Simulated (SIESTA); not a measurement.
MgSi:

```xyz
2
Lattice="2.9084 0.0000 0.0000 0.0000 2.9084 0.0000 0.0000 0.0000 4.1034" Properties=species:S:1:pos:R:3 pbc="T T T"
Si    1.4542    1.4542    2.0517
Mg    0.0000    0.0000    0.0000
```

The cell comes from a database or a generator and needn't be the stable form of this composition.

* Program: SIESTA 5.4.2
* Task: relaxation of cell and atoms
* Functional: PBE
* Potentials or basis: PseudoDojo 0.4 standard (PBE files)
* Basis: DZP (energy shift 0.003 Ry; two zetas on semicore shells)
* Grid cutoff: 800 Ry
* Energy shift: 0.003 Ry
* k mesh: 9 × 9 × 7
* Occupations: fermi-dirac, width 0.05 eV
* Spin: no spin polarisation

At the start: pressure 2.5 GPa; volume 17.35 Å³/atom.

**Question.** Where does the relaxation end?

**Answer.** Over 7 steps the energy falls by 25.4 meV/atom and the volume is 18.25 Å³/atom (+5.2 %); space group P4/mmm (No. 123, to 0.05 Å).

Step by step:
```csv
step,energy change (eV),largest force (eV/Å),pressure (GPa),volume (Å³)
1,0.0000,0.0000,2.50,34.71
2,-0.0084,0.0000,2.08,34.91
3,-0.0457,0.0000,-0.72,36.84
4,-0.0481,0.0000,-1.10,37.22
5,-0.0491,0.0000,-0.90,37.06
6,-0.0509,0.0000,0.08,36.45
7,-0.0508,0.0000,0.00,36.51
```

Final structure:
```
CELL_PARAMETERS angstrom
3.03751 0.00000 0.00000
0.00000 3.03751 0.00000
0.00000 0.00000 3.95670
ATOMIC_POSITIONS crystal
Si 0.50000 0.50000 0.50000
Mg 0.00000 0.00000 0.00000
```

Caveat: the basis of atomic orbitals isn't converged, which shifts pressures, moduli and gaps.

Timing: the PBE cell relaxation behind this (2 atoms in its input) took 6.3 min on one thread of Intel Xeon Platinum 8259CL (Skylake/Cascade Lake). The host was shared, so the time is rough.
